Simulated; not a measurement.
# C₃H₉MoNOS₂: single points with varied inputs, part 2 of 2

Gaussian basis; the settings change from run to run. The steps go on from the part before.

## Step 8: B3LYP/ANO-RCC-VTZP

This run has the search for lower states set to full.

Input file in.yaml:

```yaml
crystal:
  periodic: [false, false, false]
  atoms:
    - {symbol: C, position_ang: [-0.860035, -1.884671, -2.498091]}
    - {symbol: O, position_ang: [-0.359733, -1.198129, -1.378671]}
    - {symbol: Mo, position_ang: [-0.828092, 0.374000, -0.508277]}
    - {symbol: S, position_ang: [-2.806578, 0.201140, 0.210260]}
    - {symbol: S, position_ang: [-0.688617, 1.979314, -1.873869]}
    - {symbol: N, position_ang: [0.398046, 0.611752, 0.940892]}
    - {symbol: C, position_ang: [0.167206, 0.133186, 2.293621]}
    - {symbol: C, position_ang: [1.646747, 1.347917, 0.834770]}
    - {symbol: H, position_ang: [-1.901612, -2.178747, -2.332461]}
    - {symbol: H, position_ang: [-0.253091, -2.779933, -2.653918]}
    - {symbol: H, position_ang: [-0.806660, -1.252005, -3.390161]}
    - {symbol: H, position_ang: [-0.770412, -0.414296, 2.357995]}
    - {symbol: H, position_ang: [0.984891, -0.530860, 2.598138]}
    - {symbol: H, position_ang: [0.131733, 0.977151, 2.993510]}
    - {symbol: H, position_ang: [1.805950, 1.700134, -0.181995]}
    - {symbol: H, position_ang: [2.485319, 0.701156, 1.118959]}
    - {symbol: H, position_ang: [1.635735, 2.212691, 1.509600]}
basis:
  gaussian: {orbitals: ANO-RCC-VTZP}
hamiltonian: {xc: {name: B3LYP}}
scf: {lower_state_search: full}
output: {forces: true}
```

On the command line:

```console
dft run in.yaml --threads 4 --pin off --events-out ev --progress --plain --max-ram 41984MiB --backend cuda --devices 0, --max-vram 37GiB
```

Log:

```text
Functional definition: B3LYP
  name "B3LYP"
  cite "Stephens, Devlin, Chabalowski & Frisch, J. Phys. Chem. 98, 11623 (1994) doi:10.1021/j100096a001"
  cite "Becke, Phys. Rev. A 38, 3098 (1988) doi:10.1103/PhysRevA.38.3098"
  cite "Lee, Yang & Parr, Phys. Rev. B 37, 785 (1988) doi:10.1103/PhysRevB.37.785"
  cite "Vosko, Wilk & Nusair, Can. J. Phys. 58, 1200 (1980) doi:10.1139/p80-159"
  parameter a0 = 0.2
  parameter ax = 0.72
  parameter ac = 0.81
  exchange = (1 - a0 - ax)*slater_x + ax*b88_x + a0*exact_x
  correlation = (1 - ac)*vwn_rpa_c + ac*lyp_c
3023 factors; their error is unknown
mean field evaluation 1: about -138684.9390 eV, gradient 8.8e1 eV
mean field evaluation 2: about -138571.3723 eV, gradient 2.4e2 eV
mean field evaluation 4: about -138693.3763 eV, gradient 6.5e1 eV
mean field evaluation 8: about -138701.5756 eV, gradient 1.1e0 eV
mean field evaluation 16: about -138701.8701 eV, gradient 3.0e-3 eV
mean field evaluation 32: about -138689.0767 eV, gradient 8.0e1 eV
mean field evaluation 64: about -138701.5767 eV, gradient 2.2e-1 eV
mean field evaluation 96: about -138701.8701 eV, gradient 6.7e-4 eV
mean field -138701.87011787 eV, -5097.1997113276 hartree, gradient 3.8e-5 eV, S^2 0.000000; 3 other end points of the search recorded, 0 dependent functions left out
the calculation of the forces begins
reference -138701.87053428 eV, -5097.1997266302 hartree; 58, 58 occupied and 354, 354 virtual orbitals, 3023 factors
Total energy: -138701.87053428 eV, -5097.1997266302 hartree
Relativity: scalar
Atom 0 at    -0.860035    -1.884671    -2.498091 Å, force    -0.104913    -0.184609    -0.269687 eV/Å
Atom 1 at    -0.359733    -1.198129    -1.378671 Å, force     0.195771    -0.236916    -0.000492 eV/Å
Atom 2 at    -0.828092     0.374000    -0.508277 Å, force     0.138611    -0.007039     0.135224 eV/Å
Atom 3 at    -2.806578     0.201140     0.210260 Å, force    -0.548760    -0.051051     0.190034 eV/Å
Atom 4 at    -0.688617     1.979314    -1.873869 Å, force     0.033923     0.439096    -0.382843 eV/Å
Atom 5 at     0.398046     0.611752     0.940892 Å, force     0.083775     0.018948     0.102761 eV/Å
Atom 6 at     0.167206     0.133186     2.293621 Å, force    -0.112991    -0.137545     0.248853 eV/Å
Atom 7 at     1.646747     1.347917     0.834770 Å, force     0.241704     0.154446    -0.103516 eV/Å
Atom 8 at    -1.901612    -2.178747    -2.332461 Å, force     0.069153     0.006636    -0.023395 eV/Å
Atom 9 at    -0.253091    -2.779933    -2.653918 Å, force    -0.046434     0.049204    -0.004675 eV/Å
Atom 10 at    -0.806660    -1.252005    -3.390161 Å, force    -0.004477    -0.056079     0.047981 eV/Å
Atom 11 at    -0.770412    -0.414296     2.357995 Å, force     0.095921     0.040755     0.025264 eV/Å
Atom 12 at     0.984891    -0.530860     2.598138 Å, force    -0.053910     0.034111     0.006551 eV/Å
Atom 13 at     0.131733     0.977151     2.993510 Å, force     0.002122    -0.058722    -0.018532 eV/Å
Atom 14 at     1.805950     1.700134    -0.181995 Å, force     0.016877    -0.024139     0.103148 eV/Å
Atom 15 at     2.485319     0.701156     1.118959 Å, force    -0.029501     0.054358    -0.017584 eV/Å
Atom 16 at     1.635735     2.212691     1.509600 Å, force     0.023131    -0.041453    -0.039091 eV/Å
Dipole moment:     0.577758    -0.318096     0.310615 e Å
```

Run time: 18 s. Hardware: 1 × H100 (card shared with other runs) with 4 threads of AMD EPYC 7R13, shared host; peak host memory 1.8 GiB.

Largest force 0.584 eV/Å, dipole 3.50 D.

## Step 9: r2SCAN/def2-TZVPP

Options: a grid of angular degree 11, high accuracy.

in.yaml: that of step 8 with these lines changed.

```diff
@@ -21,5 +21,4 @@
 basis:
-  gaussian: {orbitals: ANO-RCC-VTZP}
-hamiltonian: {xc: {name: B3LYP}}
-scf: {lower_state_search: full}
-output: {forces: true}
+  gaussian: {orbitals: def2-TZVPP, final_grid: {core_spheres: 5, valence_spheres: 4, degree: 11}}
+hamiltonian: {xc: {name: r2SCAN}}
+accuracy: high
```

Same command.

Log:

```text
Functional definition: r2SCAN
  name "r2SCAN"
  cite "Furness, Kaplan, Ning, Perdew & Sun, J. Phys. Chem. Lett. 11, 8208 (2020) doi:10.1021/acs.jpclett.0c02405"
  cite "Furness, Kaplan, Ning, Perdew & Sun, J. Phys. Chem. Lett. 11, 9248 (2020) doi:10.1021/acs.jpclett.0c03077"
  parent r2scan
  parameter k0 = 0.174
  parameter k1 = 0.065
  parameter a1 = 4.9479
  exchange = r2scan_x(k0 = k0, k1 = k1, a1 = a1)
  correlation = r2scan_c
7589 factors; integrals over basis functions are off by at most 9.3e-7 eV
mean field evaluation 1: about -30306.6940 eV, gradient 9.2e1 eV
mean field evaluation 2: about -30134.2135 eV, gradient 2.7e2 eV
mean field evaluation 4: about -30301.0354 eV, gradient 1.1e2 eV
mean field evaluation 8: about -30325.4899 eV, gradient 2.0e0 eV
mean field evaluation 16: about -30325.4838 eV, gradient 6.5e-2 eV
mean field evaluation 32: about -30325.4838 eV, gradient 1.8e-6 eV
mean field -30325.48376132 eV, -1114.4409728774 hartree, gradient 9.3e-8 eV, S^2 0.000000; 0 other end points of the search recorded, 0 dependent functions left out
reference -30325.48376354 eV, -1114.4409729588 hartree; 44, 44 occupied and 377, 377 virtual orbitals, 7589 factors
Total energy: -30325.48376354 eV, -1114.4409729588 hartree
```

Wall time 13 s (1 × H100 (card shared with other runs) with 4 threads of AMD EPYC 7R13, shared host); peak host memory 1.8 GiB.

## Step 10: The runs in one table

| level | charge | multiplicity | geometry | functions | energy (eV) | time |
| --- | --- | --- | --- | --- | --- | --- |
| PBE0-DH/def2-TZVPD | 0 | 1 | shaken | 401 | -30299.764 | 43 s |
| SPW92/cc-pVTZ-DK | 0 | 1 | relaxed | 421 | -138438.890 | 6.5 s |
| CAM-B3LYP/def2-SVPD | 1 | 2 | relaxed | 263 | -30300.572 | 78 s |
| PBE0-DH/def2-mTZVPP | 0 | 1 | relaxed | 237 | -30308.803 | 10 s |
| r2SCAN/ANO-RCC-VTZP | -1 | 2 | relaxed | 412 | -138695.710 | 1.7 min |
| CCSD(T)/cc-pVTZ-DK | 0 | 1 | relaxed | 421 | -138614.733 | 3.4 min |
| B3LYP/ANO-RCC-VTZP | 0 | 1 | relaxed | 412 | -138701.871 | 18 s |
| r2SCAN/def2-TZVPP | 0 | 1 | relaxed | 421 | -30325.484 | 13 s |

## Step 11: What came out

This closing draws on all 2 parts.

| quantity | value |
| --- | --- |
| runs | 8 |
| quickest | SPW92/cc-pVTZ-DK, 6.5 s |
| slowest | CCSD(T)/cc-pVTZ-DK, 3.4 min |
| spread of total energies, same state and geometry | 108393.1 eV |

Run time spans a factor of 31, from SPW92/cc-pVTZ-DK to CCSD(T)/cc-pVTZ-DK. The jobs differ in tasks and options as well as level. The totals spread over 108393 eV; they can't be compared across methods or bases. Some of these runs are scalar-relativistic and others not, which shifts the totals of all-electron atoms past neon by eV; core potentials, where a basis has them, take the core out of the total altogether. At the PBE0-D4/def2-TZVP geometry and in the same state, runs without warnings or point charges leave forces up to 0.58 eV/Å (B3LYP/ANO-RCC-VTZP), against 34.2 eV/Å where the atoms were moved.
